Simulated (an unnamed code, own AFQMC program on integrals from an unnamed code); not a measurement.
# BGeH₃ (singlet): AFQMC on the coupled-cluster ladder at twist about Ge1–B2 = 17.2°, cc-pVDZ, part 2 of 2

unnamed code, Gaussian basis, and an in-house AFQMC program on its integrals; all values are calculated; cc-pVDZ, frozen cores. Earlier steps stand in the parts before.

## Step 13: Phaseless AFQMC, CISD trial on RHF (settings varied)

It reads the integrals that the CCSD(T) run on this determinant wrote.

Launch:

```bash
afqmc ham --method phaseless --trial cisd --walkers 40 --populations 1 --least-time 40 --time-step 0.0025 --steps-per-block 10 --equilibration-blocks 120 --max-blocks 800 --target-error 0.00076 --factor-cut 1e-05 --seed 9195 --taylor-order 4
```

Standard output:

```text
orbitals 41  electrons 5 5  factors 336 of 590
reference energy -2101.64730582 Eh
CCSD correlation -0.20870466 Eh in 13 cycles, weight of the determinant in the CISD state 0.8554
energy of the start -2101.856011 Eh
 block  time / (1/Eh)  mean weight  energy / Eh
     1     0.025  0.9990  -2101.855328
     2     0.050  0.9989  -2101.854726
     3     0.075  1.0001  -2101.854296
     4     0.100  0.9994  -2101.853940
     5     0.125  0.9997  -2101.853666
     6     0.150  0.9998  -2101.853321
     7     0.175  0.9998  -2101.853103
     8     0.200  1.0000  -2101.852901
     9     0.225  1.0001  -2101.852770
    10     0.250  0.9995  -2101.852712
    24     0.600  1.0002  -2101.854266
    47     1.175  1.0014  -2101.856359
    70     1.750  1.0007  -2101.861682
    93     2.325  1.0015  -2101.863965
   116     2.900  1.0014  -2101.865164
   139     3.475  0.9991  -2101.862653
   162     4.050  0.9992  -2101.864154
   185     4.625  0.9998  -2101.863288
   208     5.200  1.0007  -2101.864752
   231     5.775  1.0004  -2101.866481
   254     6.350  1.0009  -2101.877696
   277     6.925  0.9984  -2101.870578
   300     7.500  0.9998  -2101.863601
   323     8.075  0.9998  -2101.860221
   346     8.650  1.0004  -2101.875574
   369     9.225  1.0001  -2101.864239
   392     9.800  0.9999  -2101.870868
   415    10.375  1.0006  -2101.861136
   438    10.950  1.0015  -2101.864258
   461    11.525  1.0003  -2101.861551
   484    12.100  1.0000  -2101.858123
   507    12.675  0.9998  -2101.860356
   530    13.250  0.9987  -2101.857076
   553    13.825  1.0000  -2101.863216
   576    14.400  1.0003  -2101.866779
   599    14.975  1.0007  -2101.863268
   622    15.550  1.0004  -2101.869672
   645    16.125  0.9999  -2101.859468
   668    16.700  1.0005  -2101.861784
   691    17.275  0.9996  -2101.862288
   714    17.850  1.0007  -2101.863914
   737    18.425  0.9989  -2101.860120
   760    19.000  1.0000  -2101.862073
   783    19.575  1.0004  -2101.869017
   806    20.150  0.9994  -2101.867028
   829    20.725  0.9981  -2101.864737
   852    21.300  0.9995  -2101.859981
   875    21.875  0.9987  -2101.866976
   898    22.450  0.9996  -2101.864503
blocks merged  error / Eh  count
     1  0.000136  800
     2  0.000189  400
     4  0.000261  200
     8  0.000351  100
    16  0.000466  50
    32  0.000592  25
    64  0.000682  12
energy -2101.864506 +/- 0.000592 Eh
```

Hardware: 1 thread of Arm Neoverse V2, shared host.

Energy -57194.6469 ± 0.0161 eV. The run doesn't count as converged. Caveats: constraint bias not in the error; error not settled.

## Step 14: Phaseless AFQMC, CISD trial on RHF (settings varied)

It reads the integrals that the CCSD(T) run on this determinant wrote.

Launch:

```bash
afqmc ham --method phaseless --trial cisd --walkers 80 --populations 1 --least-time 40 --time-step 0.0025 --steps-per-block 50 --equilibration-blocks 24 --max-blocks 5 --target-error 0.00076 --factor-cut 1e-05 --seed 781 --release-times 0.3,0.6,0.9,1.2 --release-step 0.02 --release-every 8 --taylor-order 4
```

Standard output:

```text
orbitals 41  electrons 5 5  factors 336 of 590
reference energy -2101.64730582 Eh
CCSD correlation -0.20870466 Eh in 13 cycles, weight of the determinant in the CISD state 0.8554
energy of the start -2101.856011 Eh
 block  time / (1/Eh)  mean weight  energy / Eh
     1     0.125  0.9991  -2101.853620
     2     0.250  0.9999  -2101.852941
     3     0.375  0.9995  -2101.853158
     4     0.500  0.9996  -2101.853747
     5     0.625  0.9996  -2101.854651
     6     0.750  0.9987  -2101.855256
     7     0.875  1.0005  -2101.855638
     8     1.000  1.0006  -2101.857952
     9     1.125  1.0008  -2101.858907
    10     1.250  0.9994  -2101.859693
    11     1.375  0.9994  -2101.859372
    12     1.500  1.0002  -2101.859287
    13     1.625  0.9998  -2101.859413
    14     1.750  0.9995  -2101.861755
    15     1.875  1.0002  -2101.861512
    16     2.000  0.9995  -2101.861970
    17     2.125  1.0002  -2101.862755
    18     2.250  0.9997  -2101.861177
    19     2.375  1.0000  -2101.861162
    20     2.500  0.9993  -2101.861311
    21     2.625  1.0001  -2101.861682
    22     2.750  0.9995  -2101.861306
    23     2.875  1.0001  -2101.861349
    24     3.000  0.9994  -2101.865456
    25     3.125  0.9997  -2101.866922
    26     3.250  0.9997  -2101.866402
    27     3.375  1.0001  -2101.868476
    28     3.500  0.9989  -2101.869854
    29     3.625  0.9999  -2101.869545
no energy: too few blocks
```

Hardware: 1 thread of Arm Neoverse V2, shared host.

No energy. The run doesn't count as converged.

## Step 15: UHF

The input, in.yaml:

```yaml
crystal:
  periodic: [false, false, false]
  atoms:
    - {symbol: Ge, position_ang: [-0.029044, -0.001425, 0.253560]}
    - {symbol: B, position_ang: [0.133306, -0.001426, -1.626977]}
    - {symbol: H, position_ang: [0.414133, 1.275563, 0.971334]}
    - {symbol: H, position_ang: [0.414133, -1.278412, 0.971335]}
    - {symbol: H, position_ang: [-0.164978, 0.120878, -2.765459]}
basis:
  gaussian: {orbitals: cc-pVDZ}
magnetization: {spin_polarized: true, initial_magnetization: 0}
hamiltonian: {xc: hf}
output: {orbitals: {seedname: orbitals}}
```

Launch:

```bash
dft run in.yaml --threads 1 --pin off --events-out ev --progress --plain --max-ram 1382MiB
```

Standard output, cut to the lines that bear on the results:

```text
Functional definition: HF
  name "HF"
  cite "Fock, Z. Phys. 61, 126 (1930) doi:10.1007/BF01340294"
  parent pbe
[...]
590 factors; integrals over basis functions are off by at most 8.0e-4 eV
[...]
mean field -57188.93303138 eV, -2101.6545248522 hartree, gradient 2.2e-5 eV, S^2 0.503640; 5 other end points of the search recorded, 0 dependent functions left out
reference -57188.93303138 eV, -2101.6545248522 hartree; 20, 20 occupied and 36, 36 virtual orbitals, 590 factors
Total energy: -57188.93303138 eV, -2101.6545248522 hartree
```

It took 2.1 s on 1 thread of Arm Neoverse V2, shared host.

From the report: ⟨S²⟩ of the determinant 0.504 (pure singlet: 0.00). The determinant is far from a pure spin state, so its energy mixes those of several spin states (harmless only where they are near-degenerate, as at dissociation).

## Step 16: CCSD(T) on UHF

in.yaml: that of step 15 with these lines changed.

```diff
@@ -11,3 +11,2 @@
 magnetization: {spin_polarized: true, initial_magnetization: 0}
-hamiltonian: {xc: hf}
-output: {orbitals: {seedname: orbitals}}
+correlation: {method: ccsd_t, electrons: outside_noble_gas, hamiltonian_folder: ham}
```

Launched as before.

Standard output, cut to the lines that bear on the results:

```text
Functional definition: HF
  name "HF"
  cite "Fock, Z. Phys. 61, 126 (1930) doi:10.1007/BF01340294"
  parent pbe
[...]
590 factors; integrals over basis functions are off by at most 8.0e-4 eV
[...]
mean field -57188.93303138 eV, -2101.6545248522 hartree, gradient 2.7e-6 eV, S^2 0.503640; 9 other end points of the search recorded, 0 dependent functions left out
[...]
reference -57188.93303138 eV, -2101.6545248522 hartree; 5, 5 occupied and 36, 36 virtual orbitals, 590 factors
second order -4.10987812 eV of doubles, -0.00000000 eV of singles
cycle   1  -5.43631379 eV  change   -2.8e-3 eV  update   5.0e-3
[...]
cycle  13  -5.44983193 eV  change    2.8e-6 eV  update   2.9e-6
perturbative correction -0.21400013 eV, -0.0078643596 hartree
Total energy: -57194.59686344 eV, -2101.8626668411 hartree
```

Run time: 5.5 s. Hardware: 1 thread of Arm Neoverse V2, shared host.

From the report: ⟨S²⟩ of the determinant 0.504 (pure singlet: 0.00); correlation -5.6638 eV; T1 0.082; largest double amplitude 0.20. The determinant is far from a pure spin state, so its energy mixes those of several spin states (harmless only where they are near-degenerate, as at dissociation).

This run also writes the integrals to the folder ham.

## Step 17: CCSDT(Q) on UHF

in.yaml: that of step 16 with these lines changed.

```diff
@@ -11,2 +11,2 @@
 magnetization: {spin_polarized: true, initial_magnetization: 0}
-correlation: {method: ccsd_t, electrons: outside_noble_gas, hamiltonian_folder: ham}
+correlation: {method: ccsdt_q, electrons: outside_noble_gas}
```

Launched as before.

Standard output, cut to the lines that bear on the results:

```text
Functional definition: HF
  name "HF"
  cite "Fock, Z. Phys. 61, 126 (1930) doi:10.1007/BF01340294"
  parent pbe
[...]
1078 factors; integrals over basis functions are off by at most 1.8e-7 eV
[...]
mean field -57188.93313475 eV, -2101.6545286507 hartree, gradient 2.8e-6 eV, S^2 0.503642; 9 other end points of the search recorded, 0 dependent functions left out
[...]
reference -57188.93313475 eV, -2101.6545286507 hartree; 5, 5 occupied and 36, 36 virtual orbitals, 1078 factors
second order -4.10990729 eV of doubles, -0.00000000 eV of singles
cycle   1  -4.83938590 eV  change   -7.3e-1 eV  update   9.4e-2
[...]
cycle  26  -5.73079767 eV  change   -7.3e-7 eV  update   1.2e-6
perturbative correction -0.01713634 eV, -0.0006297489 hartree
Total energy: -57194.68106876 eV, -2101.8657613296 hartree
```

It took 47 s on 1 thread of Arm Neoverse V2, shared host; peak memory 0.42 GiB.

From the report: ⟨S²⟩ of the determinant 0.504 (pure singlet: 0.00); correlation -5.7479 eV; T1 0.096; largest double amplitude 0.25. The determinant is far from a pure spin state, so its energy mixes those of several spin states (harmless only where they are near-degenerate, as at dissociation).

## Step 18: Phaseless AFQMC, CISD trial on UHF

It reads the integrals that the CCSD(T) run on this determinant wrote.

Launch:

```bash
afqmc ham --method phaseless --trial cisd --walkers 60 --populations 1 --least-time 40 --time-step 0.005 --steps-per-block 50 --equilibration-blocks 28 --max-blocks 300 --target-error 0.00038 --factor-cut 1e-05 --start spin_pure --seed 5675 --release-times 0.24,0.51,0.99,1.62,2.4 --release-step 0.03 --release-every 4 --taylor-order 6
```

Standard output:

```text
orbitals 41  electrons 5 5  factors 336 of 590
reference energy -2101.65452485 Eh
CCSD correlation -0.20027734 Eh in 16 cycles, weight of the determinant in the CISD state 0.7400
energy of the start -2101.825694 Eh
 block  time / (1/Eh)  mean weight  energy / Eh
     1     0.250  0.9997  -2101.836126
     2     0.500  1.0012  -2101.845447
     3     0.750  1.0011  -2101.851173
     4     1.000  1.0025  -2101.855458
     5     1.250  0.9996  -2101.860705
     6     1.500  1.0009  -2101.860577
     7     1.750  1.0007  -2101.863634
     8     2.000  0.9988  -2101.861875
     9     2.250  1.0021  -2101.864959
    10     2.500  0.9992  -2101.861342
    17     4.250  0.9996  -2101.862628
    25     6.250  1.0006  -2101.865799
    33     8.250  0.9992  -2101.857575
    41    10.250  0.9995  -2101.868869
    49    12.250  0.9976  -2101.861928
    57    14.250  1.0005  -2101.861471
    65    16.250  1.0008  -2101.870625
    73    18.250  0.9999  -2101.860010
    81    20.250  1.0007  -2101.877629
    89    22.250  0.9971  -2101.860265
    97    24.250  1.0033  -2101.864175
   105    26.250  1.0014  -2101.869276
   113    28.250  1.0011  -2101.865820
   121    30.250  1.0003  -2101.866857
   129    32.250  1.0022  -2101.877289
   137    34.250  1.0004  -2101.862894
   145    36.250  0.9979  -2101.857826
   153    38.250  0.9999  -2101.859881
   161    40.250  0.9997  -2101.863220
   169    42.250  1.0001  -2101.864772
   177    44.250  1.0008  -2101.859787
   185    46.250  1.0005  -2101.865879
   193    48.250  1.0016  -2101.864263
   201    50.250  0.9971  -2101.858076
   209    52.250  1.0000  -2101.858063
   217    54.250  0.9977  -2101.881936
   225    56.250  0.9989  -2101.861823
   233    58.250  0.9993  -2101.863272
   241    60.250  0.9992  -2101.875020
   249    62.250  1.0010  -2101.864750
   257    64.250  0.9987  -2101.867268
   265    66.250  1.0005  -2101.863063
   273    68.250  0.9995  -2101.860916
   281    70.250  1.0005  -2101.862287
   289    72.250  0.9991  -2101.862466
   297    74.250  0.9977  -2101.865115
   305    76.250  1.0007  -2101.865415
   313    78.250  1.0009  -2101.856233
   321    80.250  1.0026  -2101.866998
blocks merged  error / Eh  count
     1  0.000308  300
     2  0.000393  150
     4  0.000490  75
     8  0.000598  37
    16  0.000727  18
    32  0.000864  9
released: time / (1/Eh)  energy / Eh  error  mean overlap
  0.24  -2101.865259  0.000719  0.9884
  0.51  -2101.864794  0.000607  0.9961
  0.99  -2101.864581  0.000656  1.0045
  1.62  -2101.866260  0.000553  0.9786
  2.40  -2101.866153  0.000807  0.9805
energy -2101.864461 +/- 0.000727 Eh
```

Hardware: 1 thread of Arm Neoverse V2, shared host.

Energy -57194.6457 ± 0.0198 eV. Caveats: constraint bias not in the error; error above the target.

## Step 19: Free-projection AFQMC, CISD trial on UHF

It reads the integrals that the CCSD(T) run on this determinant wrote.

Launch:

```bash
afqmc ham --method free --trial cisd --walkers 60 --time-step 0.03 --max-blocks 80 --target-error 0.00038 --factor-cut 1e-05 --seed 9256 --times 0,0.21,0.42,0.81,1.2,1.8,2.4,3 --taylor-order 8
```

Standard output:

```text
orbitals 41  electrons 5 5  factors 336 of 590
reference energy -2101.65452485 Eh
CCSD correlation -0.20027734 Eh in 16 cycles, weight of the determinant in the CISD state 0.7400
repeat  energy at the last time / Eh  error
    10  -2101.862752  0.001637
    20  -2101.863752  0.001809
    30  -2101.863952  0.001311
    40  -2101.863521  0.001079
    50  -2101.863641  0.000898
    60  -2101.863856  0.000793
    70  -2101.864439  0.000751
    80  -2101.864429  0.000680
time / (1/Eh)  energy / Eh  error  mean overlap
  0.00  -2101.854780  0.000222  1.3546
  0.21  -2101.858190  0.000279  1.3498
  0.42  -2101.860088  0.000327  1.3573
  0.81  -2101.862052  0.000348  1.3615
  1.20  -2101.863121  0.000427  1.3624
  1.80  -2101.864787  0.000504  1.3492
  2.40  -2101.864710  0.000619  1.3455
  3.00  -2101.864429  0.000680  1.3664
energy -2101.864429 +/- 0.000680 Eh
```

Hardware: 1 thread of Arm Neoverse V2, shared host.

Energy -57194.6448 ± 0.0185 eV. Caveats: remainder of the start not in the error; start is not spin pure; error above the target.

## Step 20: Phaseless AFQMC, CISD trial on UHF (settings varied)

It reads the integrals that the CCSD(T) run on this determinant wrote.

Launch:

```bash
afqmc ham --method phaseless --trial cisd --walkers 40 --populations 1 --least-time 40 --time-step 0.0025 --steps-per-block 10 --equilibration-blocks 120 --max-blocks 800 --target-error 0.00076 --factor-cut 1e-05 --start spin_pure --seed 9195 --taylor-order 4
```

Standard output:

```text
orbitals 41  electrons 5 5  factors 336 of 590
reference energy -2101.65452485 Eh
CCSD correlation -0.20027734 Eh in 16 cycles, weight of the determinant in the CISD state 0.7400
energy of the start -2101.825694 Eh
 block  time / (1/Eh)  mean weight  energy / Eh
     1     0.025  0.9990  -2101.826790
     2     0.050  0.9989  -2101.827989
     3     0.075  1.0001  -2101.828916
     4     0.100  0.9994  -2101.829716
     5     0.125  0.9997  -2101.830525
     6     0.150  0.9999  -2101.831619
     7     0.175  0.9999  -2101.832548
     8     0.200  1.0001  -2101.833745
     9     0.225  1.0002  -2101.834434
    10     0.250  0.9996  -2101.835073
    24     0.600  1.0003  -2101.846691
    47     1.175  1.0014  -2101.853305
    70     1.750  1.0007  -2101.859957
    93     2.325  1.0015  -2101.869165
   116     2.900  1.0014  -2101.866795
   139     3.475  0.9990  -2101.863151
   162     4.050  0.9991  -2101.862338
   185     4.625  0.9998  -2101.862253
   208     5.200  1.0008  -2101.864037
   231     5.775  1.0004  -2101.865998
   254     6.350  1.0009  -2101.882050
   277     6.925  0.9984  -2101.869417
   300     7.500  0.9998  -2101.859794
   323     8.075  0.9999  -2101.857974
   346     8.650  1.0005  -2101.879878
   369     9.225  1.0005  -2101.871476
   392     9.800  0.9999  -2101.898128
   415    10.375  1.0005  -2101.862167
   438    10.950  1.0014  -2101.862803
   461    11.525  1.0003  -2101.859042
   484    12.100  1.0000  -2101.856287
   507    12.675  0.9999  -2101.863200
   530    13.250  0.9987  -2101.855881
   553    13.825  0.9998  -2101.858152
   576    14.400  1.0003  -2101.865206
   599    14.975  1.0008  -2101.870038
   622    15.550  1.0002  -2101.875553
   645    16.125  1.0000  -2101.864964
   668    16.700  1.0009  -2101.861378
   691    17.275  0.9999  -2101.861735
   714    17.850  1.0010  -2101.868653
   737    18.425  0.9990  -2101.859501
   760    19.000  0.9998  -2101.861243
   783    19.575  1.0004  -2101.871172
   806    20.150  0.9995  -2101.870127
   829    20.725  0.9980  -2101.869347
   852    21.300  0.9996  -2101.861829
   875    21.875  0.9983  -2101.867504
   898    22.450  1.0000  -2101.864454
blocks merged  error / Eh  count
     1  0.000275  800
     2  0.000379  400
     4  0.000528  200
     8  0.000715  100
    16  0.000980  50
    32  0.001281  25
    64  0.001730  12
energy -2101.866136 +/- 0.001281 Eh
```

Energy -57194.6913 ± 0.0349 eV. The run doesn't count as converged. Caveats: constraint bias not in the error; error not settled; error above the target. The error still grows with block length (0.0267 to 0.0471 eV), so the bar may be too small.

## Step 21: Phaseless AFQMC, CISD trial on UHF (settings varied)

It reads the integrals that the CCSD(T) run on this determinant wrote.

Launch:

```bash
afqmc ham --method phaseless --trial cisd --walkers 80 --populations 1 --least-time 40 --time-step 0.0025 --steps-per-block 50 --equilibration-blocks 24 --max-blocks 5 --target-error 0.00076 --factor-cut 1e-05 --start determinant --seed 781 --release-times 0.3,0.6,0.9,1.2 --release-step 0.02 --release-every 8 --taylor-order 4
```

Standard output:

```text
orbitals 41  electrons 5 5  factors 336 of 590
reference energy -2101.65452485 Eh
CCSD correlation -0.20027734 Eh in 16 cycles, weight of the determinant in the CISD state 0.7400
energy of the start -2101.854802 Eh
 block  time / (1/Eh)  mean weight  energy / Eh
     1     0.125  0.9991  -2101.852583
     2     0.250  0.9999  -2101.851896
     3     0.375  0.9994  -2101.852020
     4     0.500  0.9996  -2101.852683
     5     0.625  0.9996  -2101.853294
     6     0.750  0.9988  -2101.853787
     7     0.875  1.0005  -2101.853776
     8     1.000  1.0005  -2101.855573
     9     1.125  1.0007  -2101.856654
    10     1.250  0.9994  -2101.857335
    11     1.375  0.9994  -2101.856833
    12     1.500  1.0002  -2101.856321
    13     1.625  0.9998  -2101.856619
    14     1.750  0.9994  -2101.858724
    15     1.875  1.0003  -2101.858990
    16     2.000  0.9994  -2101.859759
    17     2.125  1.0003  -2101.860224
    18     2.250  0.9997  -2101.859149
    19     2.375  1.0000  -2101.859333
    20     2.500  0.9993  -2101.859605
    21     2.625  1.0001  -2101.860171
    22     2.750  0.9995  -2101.859846
    23     2.875  1.0001  -2101.859236
    24     3.000  0.9994  -2101.862632
    25     3.125  0.9997  -2101.863895
    26     3.250  0.9998  -2101.862007
    27     3.375  1.0001  -2101.864777
    28     3.500  0.9989  -2101.864432
    29     3.625  1.0000  -2101.864477
no energy: too few blocks
```

No energy. The run doesn't count as converged.

## Step 22: All levels side by side

On the RHF determinant, counted from CCSDT(Q) (a yardstick, not exact):

| level | energy (eV) | from CCSDT(Q) (kcal/mol) | statistical error (kcal/mol) |
| --- | --- | --- | --- |
| HF | -57188.7366 | +137.10 |  |
| MP2 | -57193.3699 | +30.25 |  |
| CCSD | -57194.4157 | +6.14 |  |
| CCSD(T) | -57194.6313 | +1.16 |  |
| CCSDT(Q) | -57194.6818 | 0.00 |  |
| Phaseless AFQMC, CISD trial, step 0.005, 60 walkers | -57194.6666 | +0.35 | 0.44 |
| Free-projection AFQMC, CISD trial, step 0.03, 60 walkers | -57194.6797 | +0.05 | 0.32 |

On the UHF determinant, counted from CCSDT(Q) (a yardstick, not exact):

| level | energy (eV) | from CCSDT(Q) (kcal/mol) | statistical error (kcal/mol) |
| --- | --- | --- | --- |
| HF | -57188.9330 | +132.55 |  |
| MP2 | -57193.0429 | +37.78 |  |
| CCSD | -57194.3829 | +6.88 |  |
| CCSD(T) | -57194.5969 | +1.94 |  |
| CCSDT(Q) | -57194.6811 | 0.00 |  |
| Phaseless AFQMC, CISD trial, step 0.005, 60 walkers | -57194.6457 | +0.82 | 0.46 |
| Free-projection AFQMC, CISD trial, step 0.03, 60 walkers | -57194.6448 | +0.84 | 0.43 |

The functionals' totals stand on their own zeros and serve differences with other points: PBE -57229.376 eV; r2SCAN -57238.442 eV; PBE0 -57231.063 eV; B3LYP -57240.787 eV; wB97M-V -57235.420 eV; B2PLYP -57226.880 eV.

## Step 23: Results

The summary covers parts 1 to 2.

```
                                              quantity                  value
                          CCSD(T) on RHF from CCSDT(Q)         +1.16 kcal/mol
      Phaseless AFQMC, CISD trial on RHF from CCSDT(Q)  +0.35 ± 0.44 kcal/mol
Free-projection AFQMC, CISD trial on RHF from CCSDT(Q)  +0.05 ± 0.32 kcal/mol
                          CCSD(T) on UHF from CCSDT(Q)         +1.94 kcal/mol
      Phaseless AFQMC, CISD trial on UHF from CCSDT(Q)  +0.82 ± 0.46 kcal/mol
Free-projection AFQMC, CISD trial on UHF from CCSDT(Q)  +0.84 ± 0.43 kcal/mol
```

On RHF the phaseless walk with the CISD trial lies +0.35 kcal/mol from CCSDT(Q), within three error bars. Free projection has no constraint; at the last time it gives +0.05 ± 0.32 kcal/mol. On UHF the phaseless walk with the CISD trial lies +0.82 kcal/mol from CCSDT(Q), within three error bars. Free projection has no constraint; at the last time it gives +0.84 ± 0.43 kcal/mol, and from a start that isn't spin pure other spins can mix in. Error bars are statistical and leave out the constraint, the time step and what remains of the start.
